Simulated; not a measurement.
# Zn3C: a trial structure relaxed, part 2 of 3

Where does this trial cell of Zn3C go when cell and atoms are let free?

DFT PBE, scalar-relativistic, plane waves, PAW. The steps go on from the part before.

### 4 Rough relaxation on the coarse mesh

Contents of input.yaml:

```yaml
crystal:
  lattice:
    - [2.60156933, 0.0, 0.0]
    - [-1.30078467, 2.25302513, 0.0]
    - [0.0, 0.0, 8.26939679]
  atoms:
    - { symbol: Zn, position: [0.66666667, 0.33333333, 0.5] }
    - { symbol: Zn, position: [0.33333333, 0.66666667, 0.24916671] }
    - { symbol: Zn, position: [0.33333333, 0.66666667, 0.75083329] }
    - { symbol: C, position: [0.66666667, 0.33333333, 0.0] }
basis:
  ecutwfc: 420
kpoints:
  mp_grid: { grid: [6, 6, 2] }
hamiltonian:
  xc: pbe
scf:
  occupations: { method: gaussian, width: 0.1 }
  lower_state_search: "off"
output:
  forces: true
  stress: true
  eigenvalues: true
relax:
  adjacent_minimum: "off"
  f_tol: 0.04
  max_steps: 70
  cell: { stress_tol: 0.4 }
```

Launch:

```console
$ dft run input.yaml --threads 1 --pin off --max-ram 2560MiB --backend cpu --events-out ev --progress --plain --runs-dir out
```

Standard output:

```text
Warning: RAYON_NUM_THREADS=1 ignored (pool sized by the plan → 1); use --threads N
Engine: dft, aarch64-unknown-linux-gnu
Pseudopotentials: kind: paw
Pseudopotential: Zn, paw, valence charge 12, recommended cutoff 420 eV (normal), Zn.paw
Pseudopotential: C, paw, valence charge 4, recommended cutoff 420 eV (normal), C.paw
Functional definition: PBE
  parameter kappa = 0.804
  parameter beta = 0.06672455060314922
  exchange = pbe_x(kappa = kappa, mu = beta*pi^2/3)
  correlation = pbe_c(beta = beta)
Crystal: 4 atoms, lattice volume = 48.470 Å³
Basis set: ecut = 420 eV, 957 PW (Γ), exchange–correlation on 36×36×120 points (8 copies of the dense FFT grid, shifted against one another)
Bands: 24, of which v1, the nominal top of the filled ones, is band 20 counted from 1 (19 counted from 0)
Symmetry: 12 space group operations
Space group: P-6m2 (ITA 187), of the structure as read, at distance tolerance 3.6e-5 Å
k-points: 14 of 72 (time reversal used)
Non-local potential: Zn, projectors of the file, l = 0: 2, l = 1: 2, l = 2: 3, l = 3: 1
Non-local potential: C, projectors of the file, l = 0: 2, l = 1: 2, l = 2: 1
PAW form: soft (Blöchl's): semilocal exchange-correlation on the pseudo side does not see the compensation charge
PAW one-centre angular grid: Zn, 590 points (default); XC on 64 Gauss nodes
PAW one-centre angular grid: C, 110 points (default); XC on 64 Gauss nodes
Initial density: superposition of atomic densities (neutral atoms: chi_scale 0, normalization atom), corrected by the library's trained network
Initial wavefunctions: pseudopotential atomic-orbital guess
Functional: x = pbe(κ = 0.804, μ = 0.2195149727645171), c = pbe(β = 0.06672455060314922)
SCF iter   1: F=—  HF=-10202.963941 eV  |F-HF|=—  |Δ(HF+E_count)|=         —  Δρ=7.48e-3  dr2=2.53e-1  ethr=1.77e-3  ⟨swp⟩=5.8  Hψ=1449  notcnv=0
preconditioner: auto → none  [metal: Δε(μ)=0.043 eV  Ē_g=10.290 eV  σ=0.100 eV  W_gap=0.24  n_scr=6 (ndim 8)  ℏωp=33.7 eV  f_vac=0.000  D(μ)=3.39/eV (n_scr^D=38)  sad-step TF]
SCF iter   2: F=—  HF=-10202.962258 eV  |F-HF|=—  |Δ(HF+E_count)|=   1.68e-3  Δρ=8.18e-3  dr2=2.37e-1  ethr=6.32e-4  ⟨swp⟩=1.1  Hψ=449  notcnv=0
SCF iter   3: F=—  HF=-10202.945331 eV  |F-HF|=—  |Δ(HF+E_count)|=   1.69e-2  Δρ=1.74e-3  dr2=7.49e-3  ethr=5.93e-4  ⟨swp⟩=2.0  Hψ=384  notcnv=0
SCF iter   4: F=—  HF=-10202.944348 eV  |F-HF|=—  |Δ(HF+E_count)|=   9.83e-4  Δρ=1.04e-3  dr2=1.20e-3  ethr=1.87e-5  ⟨swp⟩=1.1  Hψ=449  notcnv=0  defer=1
SCF iter   5: F=—  HF=-10202.944293 eV  |F-HF|=—  |Δ(HF+E_count)|=   5.54e-5  Δρ=4.29e-4  dr2=1.93e-4  ethr=3.00e-6  ⟨swp⟩=1.2  Hψ=339  notcnv=0  defer=1
SCF iter   6: F=—  HF=-10202.944301 eV  |F-HF|=—  |Δ(HF+E_count)|=   7.99e-6  Δρ=1.90e-4  dr2=7.89e-6  ethr=4.83e-7  ⟨swp⟩=1.2  Hψ=337  notcnv=0  defer=1
SCF iter   7: F=—  HF=-10202.944288 eV  |F-HF|=—  |Δ(HF+E_count)|=   1.29e-5  Δρ=4.48e-5  dr2=6.50e-7  ethr=1.97e-8  ⟨swp⟩=2.1  Hψ=585  notcnv=0  defer=1
SCF iter   8: F=-10202.944288 eV  HF=-10202.944288 eV  |F-HF|=9.49e-8  |Δ(HF+E_count)|=   2.53e-7  Δρ=1.12e-5  dr2=9.55e-8  ethr=2.50e-10  ⟨swp⟩=6.2  Hψ=1651  notcnv=0
SCF 1 converged in 8 iterations: F = -10202.944288 eV  dr2 = 9.55e-8
relax step   1: F+E_penalty+E_count = -10202.94428792 eV  Δ(F+E_penalty+E_count) = +0.000e0 eV  max|allowed force component| = 1.762e0 eV/Å  Δτ_max = 0.0000 Å  P = +10.324 GPa  Ω = 48.470 Å³  (8 SCF iters, dr2 threshold 1.00e-7 eV, accepted)
Crystal: 4 atoms, lattice volume = 49.678 Å³
Basis set: ecut = 420 eV, 981 PW (Γ), exchange–correlation on 36×36×120 points (8 copies of the dense FFT grid, shifted against one another)
Initial density: handed on by an earlier stage of this run
Initial wavefunctions: those handed on with the density
SCF iter   1: F=—  HF=-10203.683969 eV  |F-HF|=—  |Δ(HF+E_count)|=         —  Δρ=3.01e-2  dr2=2.37e0  ethr=3.10e-3  ⟨swp⟩=5.9  Hψ=1468  notcnv=0
preconditioner: auto → none  [insulator: Δε(μ)=0.163 eV  Ē_g=10.046 eV  σ=0.100 eV  W_gap=0.68  n_scr=6 (ndim 8)  ℏωp=33.3 eV  f_vac=0.000  D(μ)=1.85/eV (n_scr^D=6)  ε∞_Penn≈12.0]
SCF iter   2: F=—  HF=-10203.615486 eV  |F-HF|=—  |Δ(HF+E_count)|=   6.85e-2  Δρ=1.38e-2  dr2=1.11e0  ethr=3.10e-3  ⟨swp⟩=1.9  Hψ=477  notcnv=0  defer=2
SCF iter   3: F=—  HF=-10203.518010 eV  |F-HF|=—  |Δ(HF+E_count)|=   9.75e-2  Δρ=5.66e-3  dr2=2.11e-2  ethr=2.78e-3  ⟨swp⟩=1.6  Hψ=455  notcnv=0  defer=2
SCF iter   4: F=—  HF=-10203.515194 eV  |F-HF|=—  |Δ(HF+E_count)|=   2.82e-3  Δρ=1.55e-3  dr2=2.26e-3  ethr=5.28e-5  ⟨swp⟩=2.2  Hψ=583  notcnv=0  defer=2
SCF iter   5: F=—  HF=-10203.515015 eV  |F-HF|=—  |Δ(HF+E_count)|=   1.79e-4  Δρ=1.03e-3  dr2=4.62e-4  ethr=5.66e-6  ⟨swp⟩=2.0  Hψ=578  notcnv=0  defer=2
SCF iter   6: F=—  HF=-10203.514950 eV  |F-HF|=—  |Δ(HF+E_count)|=   6.54e-5  Δρ=2.77e-4  dr2=2.47e-5  ethr=1.15e-6  ⟨swp⟩=2.6  Hψ=625  notcnv=0  defer=2
SCF iter   7: F=—  HF=-10203.514945 eV  |F-HF|=—  |Δ(HF+E_count)|=   4.39e-6  Δρ=5.48e-5  dr2=1.31e-6  ethr=6.18e-8  ⟨swp⟩=2.0  Hψ=616  notcnv=0  defer=2
SCF iter   8: F=-10203.514945 eV  HF=-10203.514945 eV  |F-HF|=1.04e-7  |Δ(HF+E_count)|=   1.09e-7  Δρ=1.88e-5  dr2=8.86e-8  ethr=1.00e-9  ⟨swp⟩=6.6  Hψ=1574  notcnv=0
SCF 2 converged in 8 iterations: F = -10203.514945 eV  dr2 = 8.86e-8
relax step   2: F+E_penalty+E_count = -10203.51494533 eV  Δ(F+E_penalty+E_count) = -5.707e-1 eV  max|allowed force component| = 1.225e0 eV/Å  Δτ_max = 0.1468 Å  P = +4.252 GPa  Ω = 49.678 Å³  energy of the carried Pulay correction = -1.584e-3 eV  (8 SCF iters, dr2 threshold 4.00e-7 eV, accepted)
Crystal: 4 atoms, lattice volume = 49.776 Å³
Basis set: ecut = 420 eV, 991 PW (Γ), exchange–correlation on 36×36×120 points (8 copies of the dense FFT grid, shifted against one another)
iter 1 solved again at ethr=2.55e-3 eV; its pass at ethr=3.10e-3 eV (dr2=1.02e0 eV) is discarded
SCF iter   1: F=—  HF=-10204.190072 eV  |F-HF|=—  |Δ(HF+E_count)|=         —  Δρ=2.53e-2  dr2=1.02e0  ethr=2.55e-3  ⟨swp⟩=1.0  Hψ=2253  notcnv=0
preconditioner: auto → none  [metal: Δε(μ)=0.025 eV  Ē_g=10.129 eV  σ=0.100 eV  W_gap=0.14  n_scr=6 (ndim 8)  ℏωp=33.3 eV  f_vac=0.000  D(μ)=1.91/eV (n_scr^D=6)]
SCF iter   2: F=—  HF=-10204.055146 eV  |F-HF|=—  |Δ(HF+E_count)|=   1.35e-1  Δρ=7.60e-3  dr2=4.08e-2  ethr=2.55e-3  ⟨swp⟩=2.3  Hψ=421  notcnv=0
SCF iter   3: F=—  HF=-10204.047127 eV  |F-HF|=—  |Δ(HF+E_count)|=   8.02e-3  Δρ=3.75e-3  dr2=2.35e-2  ethr=1.02e-4  ⟨swp⟩=2.1  Hψ=759  notcnv=0  defer=1
SCF iter   4: F=—  HF=-10204.044254 eV  |F-HF|=—  |Δ(HF+E_count)|=   2.87e-3  Δρ=1.33e-3  dr2=3.46e-4  ethr=5.88e-5  ⟨swp⟩=1.7  Hψ=352  notcnv=0  defer=1
SCF iter   5: F=—  HF=-10204.044435 eV  |F-HF|=—  |Δ(HF+E_count)|=   1.81e-4  Δρ=3.96e-4  dr2=4.02e-5  ethr=8.64e-7  ⟨swp⟩=2.0  Hψ=613  notcnv=0  defer=1
SCF iter   6: F=—  HF=-10204.044437 eV  |F-HF|=—  |Δ(HF+E_count)|=   2.53e-6  Δρ=1.14e-4  dr2=3.24e-6  ethr=1.00e-7  ⟨swp⟩=2.0  Hψ=591  notcnv=0  defer=1
SCF iter   7: F=-10204.044437 eV  HF=-10204.044438 eV  |F-HF|=1.16e-7  |Δ(HF+E_count)|=   3.11e-7  Δρ=3.24e-5  dr2=2.94e-7  ethr=1.00e-9  ⟨swp⟩=8.4  Hψ=1873  notcnv=0
SCF 3 converged in 7 iterations: F = -10204.044437 eV  dr2 = 2.94e-7
relax step   3: F+E_penalty+E_count = -10204.04443749 eV  Δ(F+E_penalty+E_count) = -5.295e-1 eV  max|allowed force component| = 7.883e-1 eV/Å  Δτ_max = 0.1883 Å  P = +3.841 GPa  Ω = 49.776 Å³  energy of the carried Pulay correction = -1.711e-3 eV  (7 SCF iters, dr2 threshold 4.00e-7 eV, accepted)
[... from here on, the SCF cycles and remarks between the steps are left out ...]
relax step   4: F+E_penalty+E_count = -10204.24055151 eV  Δ(F+E_penalty+E_count) = -1.961e-1 eV  max|allowed force component| = 2.960e-1 eV/Å  Δτ_max = 0.0982 Å  P = -2.274 GPa  Ω = 53.561 Å³  energy of the carried Pulay correction = -6.424e-3 eV  (10 SCF iters, dr2 threshold 4.00e-7 eV, accepted)
relax step   5: F+E_penalty+E_count = -10204.39474771 eV  Δ(F+E_penalty+E_count) = -1.542e-1 eV  max|allowed force component| = 1.902e-1 eV/Å  Δτ_max = 0.1282 Å  P = +4.532 GPa  Ω = 51.786 Å³  energy of the carried Pulay correction = -4.259e-3 eV  (10 SCF iters, dr2 threshold 4.00e-7 eV, accepted)
relax step   6: F+E_penalty+E_count = -10204.43992619 eV  Δ(F+E_penalty+E_count) = -4.518e-2 eV  max|allowed force component| = 1.193e0 eV/Å  Δτ_max = 0.0825 Å  P = +4.462 GPa  Ω = 53.120 Å³  energy of the carried Pulay correction = -5.893e-3 eV  (10 SCF iters, dr2 threshold 4.00e-7 eV, accepted)
relax step   7: F+E_penalty+E_count = -10204.39761480 eV  Δ(F+E_penalty+E_count) = +4.231e-2 eV  max|allowed force component| = 6.292e-1 eV/Å  Δτ_max = 0.1329 Å  P = -8.919 GPa  Ω = 57.250 Å³  energy of the carried Pulay correction = -1.070e-2 eV  (9 SCF iters, dr2 threshold 4.00e-7 eV, rejected (line search))
relax step   8: F+E_penalty+E_count = -10204.52572028 eV  Δ(F+E_penalty+E_count) = -8.579e-2 eV  max|allowed force component| = 4.766e-1 eV/Å  Δτ_max = 0.0734 Å  P = +1.924 GPa  Ω = 52.736 Å³  energy of the carried Pulay correction = -5.427e-3 eV  (10 SCF iters, accepted)
relax step   9: F+E_penalty+E_count = -10204.53976588 eV  Δ(F+E_penalty+E_count) = -1.405e-2 eV  max|allowed force component| = 6.238e-3 eV/Å  Δτ_max = 0.0341 Å  P = +0.150 GPa  Ω = 53.016 Å³  energy of the carried Pulay correction = -5.768e-3 eV  (6 SCF iters, dr2 threshold 4.00e-7 eV, accepted)
relax step  10: F+E_penalty+E_count = -10204.64287791 eV  Δ(F+E_penalty+E_count) = -1.031e-1 eV  max|allowed force component| = 1.278e-2 eV/Å  Δτ_max = 0.0000 Å  P = +2.635 GPa  Ω = 53.016 Å³  stress off target by 4.00e0 GPa  SCF on the basis re-selected at this cell (its energy is not comparable with the rows above)  (9 SCF iters)
relax step  11: F+E_penalty+E_count = -10204.66751932 eV  Δ(F+E_penalty+E_count) = -2.464e-2 eV  max|allowed force component| = 7.125e-2 eV/Å  Δτ_max = 0.0028 Å  P = +0.404 GPa  Ω = 54.298 Å³  energy of the carried Pulay correction = -2.016e-3 eV  (7 SCF iters, dr2 threshold 4.00e-7 eV, accepted)
relax step  12: F+E_penalty+E_count = -10204.66916105 eV  Δ(F+E_penalty+E_count) = -1.642e-3 eV  max|allowed force component| = 1.454e-2 eV/Å  Δτ_max = 0.0132 Å  P = +0.215 GPa  Ω = 54.267 Å³  energy of the carried Pulay correction = -1.976e-3 eV  (5 SCF iters, dr2 threshold 4.00e-7 eV, accepted)
relax step  13: F+E_penalty+E_count = -10204.66907828 eV  Δ(F+E_penalty+E_count) = +8.277e-5 eV  max|allowed force component| = 2.722e-3 eV/Å  Δτ_max = 0.0020 Å  P = -0.025 GPa  Ω = 54.414 Å³  energy of the carried Pulay correction = -2.216e-3 eV  (4 SCF iters, dr2 threshold 4.00e-7 eV, accepted)
iter 1 solved again at ethr=6.66e-8 eV; its pass at ethr=3.10e-3 eV (dr2=2.66e-5 eV) is discarded
SCF iter   1: F=—  HF=-10204.670628 eV  |F-HF|=—  |Δ(HF+E_count)|=         —  Δρ=5.09e-4  dr2=4.84e-6  ethr=6.66e-8  ⟨swp⟩=3.0  Hψ=2414  notcnv=0
preconditioner: auto → Resta (q_TF=auto, 2.592 Å⁻¹)  ε∞=10.9  [insulator: Δε(μ)=0.302 eV  Ē_g=10.115 eV  σ=0.100 eV  W_gap=0.76  n_scr=22 (ndim 8)  ℏωp=31.8 eV  f_vac=0.000  D(μ)=1.18/eV (n_scr^D=4)  ε∞_Penn≈10.9]
SCF iter   2: F=—  HF=-10204.671161 eV  |F-HF|=—  |Δ(HF+E_count)|=   5.34e-4  Δρ=2.67e-4  dr2=2.72e-6  ethr=1.21e-8  ⟨swp⟩=2.0  Hψ=598  notcnv=0
SCF iter   3: F=—  HF=-10204.671313 eV  |F-HF|=—  |Δ(HF+E_count)|=   1.51e-4  Δρ=1.05e-4  dr2=2.20e-7  ethr=6.80e-9  ⟨swp⟩=2.1  Hψ=558  notcnv=0
SCF iter   4: F=—  HF=-10204.671342 eV  |F-HF|=—  |Δ(HF+E_count)|=   2.90e-5  Δρ=5.87e-6  dr2=1.67e-8  ethr=5.51e-10  ⟨swp⟩=2.0  Hψ=616  notcnv=0
SCF iter   5: F=—  HF=-10204.671342 eV  |F-HF|=—  |Δ(HF+E_count)|=   9.23e-9  Δρ=4.36e-6  dr2=5.66e-9  ethr=6.40e-12  ⟨swp⟩=4.6  Hψ=1274  notcnv=0
SCF iter   6: F=-10204.671342 eV  HF=-10204.671342 eV  |F-HF|=7.63e-9  |Δ(HF+E_count)|=   3.47e-9  Δρ=2.59e-6  dr2=1.52e-9  ethr=6.40e-12  ⟨swp⟩=4.1  Hψ=1233  notcnv=0
SCF 14 converged in 6 iterations: F = -10204.671342 eV  dr2 = 1.52e-9
relax step  14: F+E_penalty+E_count = -10204.67134188 eV  Δ(F+E_penalty+E_count) = -2.264e-3 eV  max|allowed force component| = 4.254e-3 eV/Å  Δτ_max = 0.0000 Å  P = -0.047 GPa  Ω = 54.414 Å³  stress off target by 1.26e-1 GPa  SCF on the basis re-selected at this cell (its energy is not comparable with the rows above)  (6 SCF iters)
basis re-selected at this cell: Δ(F+E_penalty+E_count) = -2.264e-3 eV, ΔP = -0.023 GPa vs the last step (what re-selecting the basis moved, of the pressure what is left beyond the Pulay correction that the steps carried, after the strain that the cell walked since its last selection, with what the two solves' SCF thresholds leave and, on support functions, any second-order correction that the steps lacked; it is no measure of the basis error at this ecutwfc). This SCF's stress stands 1.26e-1 GPa from its target on what of the cell is left free (relax.cell.stress_tol is 4.00e-1 GPa) and its largest allowed force component is 4.25e-3 eV/Å (relax.f_tol is 4.00e-2 eV/Å): within both
SCF converged after 6 iterations
Free energy (F): -10204.671342 eV
Harris-Foulkes:  -10204.671342 eV  (|F-HF|=7.63e-9)
Internal energy: -10204.665446 eV  (E = F + TS)
E sigma→0 (E₀):  -10204.668394 eV
Entropy (-TS):   -0.005896 eV (-1.474 meV/atom)
Fermi energy:    10.344326 eV
--- Per-component energies (eV) ---
  E_band       = 138.619886
  E_kinetic    = 475.926500
  E_local      = -4862.715846  (includes V_loc(G=0)·N_el)
  E_nonlocal   = 1862.158756
  E_hartree    = 2031.143345
  E_xc         = -459.110015
  E_vxc        = -214.770635  (∫ρ·V_xc dr)
  E_paw        = -5574.941904  (= ΣΔE_a)
  E_vpaw       = -1184.265757  (= ΣTr[D̂ρ^β])
  E_aug_tail   = -0.001012  (compensation charges beyond the density's cutoff)
  E_ewald      = -3677.125269
  E_smearing   = -0.005896  (= −TS)
  E_closure    = -0.000000  (closes the sum)
  Σ components = -10204.671342   (vs F -10204.671342, Δ=0.00e0)
--- Forces (eV/Å), atoms counted from 1 ---
  atom   1  Zn     0.00000000    -0.00000000    -0.00000000
  atom   2  Zn    -0.00000000     0.00000000    -0.00425363
  atom   3  Zn    -0.00000000     0.00000000     0.00425363
  atom   4  C     -0.00000000     0.00000000    -0.00000000
  max |Σ_I F_I| component: 9.25e-17 eV/Å
--- Stress (GPa, compression-positive) ---
       -0.008162      -0.000000       0.000000
       -0.000000      -0.008162      -0.000000
        0.000000      -0.000000      -0.126158
  P = ⅓ Tr σ = -0.0475 GPa (-0.475 kbar)
--- Band table (eV; the first three rows and the last of 14) ---
  k-point 0: bands = ["-2.7392", "1.8822", "2.1279", "2.4257", "2.4257", "2.5590", "2.5590", "2.6516", "2.7330", "2.7671", "2.7671", "3.0109", "3.0109", "3.1099", "3.1099", "3.4140", "3.4140", "4.2391", "10.9980", "11.6926", "11.6926", "13.9649", "18.2985", "20.5889"]
  k-point 1: bands = ["-2.6489", "1.0538", "2.1150", "2.4966", "2.4966", "2.4990", "2.5169", "2.5169", "2.6818", "2.6818", "3.0217", "3.0521", "3.0521", "3.1585", "3.1585", "3.3800", "3.3800", "6.6734", "7.6636", "11.6985", "11.6985", "16.8086", "16.8871", "21.0424"]
  k-point 2: bands = ["-2.3241", "1.9987", "2.3001", "2.3672", "2.4864", "2.5149", "2.5388", "2.5486", "2.7473", "2.8133", "2.8532", "3.0426", "3.0851", "3.1633", "3.2950", "3.4261", "3.5862", "4.6103", "9.8691", "11.2254", "11.4224", "14.7000", "16.8899", "18.6258"]
  k-point 13: bands = ["-0.3339", "2.0316", "2.1168", "2.3045", "2.4597", "2.5599", "2.6176", "2.7210", "2.8827", "2.9165", "3.0888", "3.1102", "3.2337", "3.2378", "3.4908", "4.4844", "5.2984", "7.2238", "7.5341", "8.4967", "9.8779", "11.2672", "13.4029", "13.6773"]
--- Relaxed structure (12 steps of the walk, 11 accepted, 2 SCFs on fresh bases) ---
  F+E_penalty+E_count = -10204.67134188 eV   max|allowed force component| = 4.254e-3 eV/Å   (the final SCF, on the basis selected at the relaxed cell)
  cell:  # Å, volume = 54.4138 Å³
    - [3.105347514065869, 3.4457534533085432e-9, 0.0]
    - [-1.5526737600170446, 2.68930983303702, 0.0]
    - [0.0, 0.0, 6.515648458001372]
  atoms:
    - { symbol: Zn, position: [0.6666666666666666, 0.3333333333333334, 0.5000000000000001] }
    - { symbol: Zn, position: [0.3333333333333334, 0.6666666666666667, 0.18530161479182536] }
    - { symbol: Zn, position: [0.3333333333333334, 0.6666666666666667, 0.8146983852081746] }
    - { symbol: C, position: [0.6666666666666666, 0.3333333333333334, 0.0] }
```

It took 37 s on 1 thread of Arm Neoverse V1, shared host; peak memory 0.29 GiB.

The steps of the relaxation:

```csv
step,energy from step 1 (eV/cell),largest force component (eV/Å),pressure (GPa),volume (Å³)
1,0.0000,1.7618,10.32,48.47
2,-0.5707,1.2251,4.25,49.68
3,-1.1001,0.7883,3.84,49.78
4,-1.2963,0.2960,-2.27,53.56
5,-1.4505,0.1902,4.53,51.79
6,-1.4956,1.1925,4.46,53.12
7,-1.4533,0.6292,-8.92,57.25
8,-1.5814,0.4766,1.92,52.74
9,-1.5955,0.0062,0.15,53.02
10,-1.6986,0.0128,2.63,53.02
11,-1.7232,0.0713,0.40,54.30
12,-1.7249,0.0145,0.21,54.27
13,-1.7248,0.0027,-0.02,54.41
14,-1.7271,0.0043,-0.05,54.41
```

Step 1 is the start. Steps 10, 14 each repeat the geometry before them on a plane-wave basis chosen anew, so the energy can jump there without any move. Step 7 was tried and not accepted.

|  | before | after | change |
| --- | --- | --- | --- |
| a (Å) | 2.602 | 3.105 | +19.4 % |
| b (Å) | 2.602 | 3.105 | +19.4 % |
| c (Å) | 8.269 | 6.516 | -21.2 % |
| volume (Å³/atom) | 12.12 | 13.60 | +12.3 % |
| shortest distance (Å) | 2.550 | 2.162 | -15.2 % |
| space group (0.01 Å) | P-6m2 | P-6m2 | same |

Forces and stress were held to the start's 12 operations: a distortion of lower symmetry was not tested.

### 5 Coarse relaxation, continued

The end of the coarse run is made exact in the group found at a tolerance of 0.06 Å and reduced to its primitive cell.

Contents of input.yaml:

```yaml
crystal:
  lattice:
    - [3.1053475141, 0.0, 0.0]
    - [-1.552673757, 2.6893098348, 0.0]
    - [0.0, 0.0, 6.515648458]
  atoms:
    - { symbol: Zn, position: [0.6666666667, 0.3333333333, 0.5] }
    - { symbol: Zn, position: [0.3333333333, 0.6666666667, 0.1853016148] }
    - { symbol: Zn, position: [0.3333333333, 0.6666666667, 0.8146983852] }
    - { symbol: C, position: [0.6666666667, 0.3333333333, 0.0] }
basis:
  ecutwfc: 420
kpoints:
  mp_grid: { grid: [6, 6, 4] }
hamiltonian:
  xc: pbe
scf:
  occupations: { method: gaussian, width: 0.1 }
  lower_state_search: "off"
output:
  forces: true
  stress: true
  eigenvalues: true
relax:
  adjacent_minimum: "off"
  f_tol: 0.04
  max_steps: 70
  cell: { stress_tol: 0.4 }
```

Launch:

```console
$ dft run input.yaml --threads 1 --pin off --max-ram 2560MiB --backend cpu --events-out ev --progress --plain --runs-dir out
```

Standard output, cut to the lines that bear on the results:

```text
[...]
relax step   4: F+E_penalty+E_count = -10204.56885430 eV  Δ(F+E_penalty+E_count) = -5.283e-4 eV  max|allowed force component| = 1.840e-3 eV/Å  Δτ_max = 0.0000 Å  P = +0.052 GPa  Ω = 54.772 Å³  stress off target by 1.10e-1 GPa  SCF on the basis re-selected at this cell (its energy is not [...]
SCF converged after 4 iterations
Free energy (F): -10204.568854 eV
[...]
E sigma→0 (E₀):  -10204.561654 eV
[...]
    - [3.11167680756488, -2.892642974439957e-11, 0.0]
    - [-1.555838403757389, 2.6947911637325115, 0.0]
    - [0.0, 0.0, 6.531907726036308]
  atoms:
    - { symbol: Zn, position: [0.6666666666666665, 0.3333333333333332, 0.5000000000000001] }
    - { symbol: Zn, position: [0.3333333333333333, 0.6666666666666665, 0.18683528155637016] }
    - { symbol: Zn, position: [0.3333333333333333, 0.6666666666666665, 0.81316471844363] }
    - { symbol: C, position: [0.6666666666666665, 0.3333333333333332, -3.327994686865915e-20] }
```

Wall time 13 s (1 thread of Arm Neoverse V1, shared host); peak memory 0.3 GiB.

### 6 Spin check on a coarse mesh

Contents of input.yaml:

```yaml
crystal:
  lattice:
    - [3.1116768076, 0.0, 0.0]
    - [-1.5558384038, 2.6947911637, 0.0]
    - [0.0, 0.0, 6.531907726]
  atoms:
    - { symbol: Zn, position: [0.6666666667, 0.3333333333, 0.5] }
    - { symbol: Zn, position: [0.3333333333, 0.6666666667, 0.1868352816] }
    - { symbol: Zn, position: [0.3333333333, 0.6666666667, 0.8131647184] }
    - { symbol: C, position: [0.6666666667, 0.3333333333, 0.0], spin: 1.0 }
basis:
  ecutwfc: 420
kpoints:
  mp_grid: { grid: [6, 6, 4] }
hamiltonian:
  xc: pbe
scf:
  occupations: { method: gaussian, width: 0.1 }
  lower_state_search: "off"
output:
  forces: true
  stress: true
  eigenvalues: true
  populations: true
magnetization:
  spin_polarized: true
```

Launch:

```console
$ dft run input.yaml --threads 1 --pin off --max-ram 2560MiB --backend cpu --events-out ev --progress --plain --runs-dir out
```

Standard output, cut to the lines that bear on the results:

```text
[...]
SCF converged after 25 iterations
Magnetization: 0.0000 μB (20.0000 up, 20.0000 down)
Absolute magnetization: 0.0000 μB (∫|ρ↑−ρ↓|, with the PAW one-centre terms)
Spin contamination: 0.0000 ħ² per cell (⟨S²⟩ above its minimum at these occupations)
[...]
        0.000000       0.109616       0.000000
        0.000000       0.000000      -0.062737
  P = ⅓ Tr σ = 0.0522 GPa (0.522 kbar)
--- Band table (eV; the first three rows and the last of 42) ---
[... band rows left out ...]
[...]
--- Löwdin populations: 4 sites ---
  site symbol       q [e]    m [muB]
     0     Zn     11.3945     0.0000
     1     Zn     10.9444     0.0000
     2     Zn     10.9444     0.0000
     3      C      5.7177     0.0000
  spilling = 0.024975 (of n_electrons = 40.000000)
```

Run time: 18 s. Hardware: 1 thread of Arm Neoverse V1, shared host; peak memory 0.31 GiB.

Site by site:

| atom | Löwdin electrons |
| --- | --- |
| Zn1 | 11.39 |
| Zn2 | 10.94 |
| Zn3 | 10.94 |
| C4 | 5.72 |

The Löwdin counts miss 1.00 of the 40 electrons, which the atomic orbitals do not span, so they are no charges.

The same cell is solved with trial moments on C. The largest site moment that stays is 0.00 μB and the cell's total 0.00 μB. The workflow keeps spin only above 0.25 μB on a site, so the next run goes without spin.

(Part 2 of 3 ends here.)
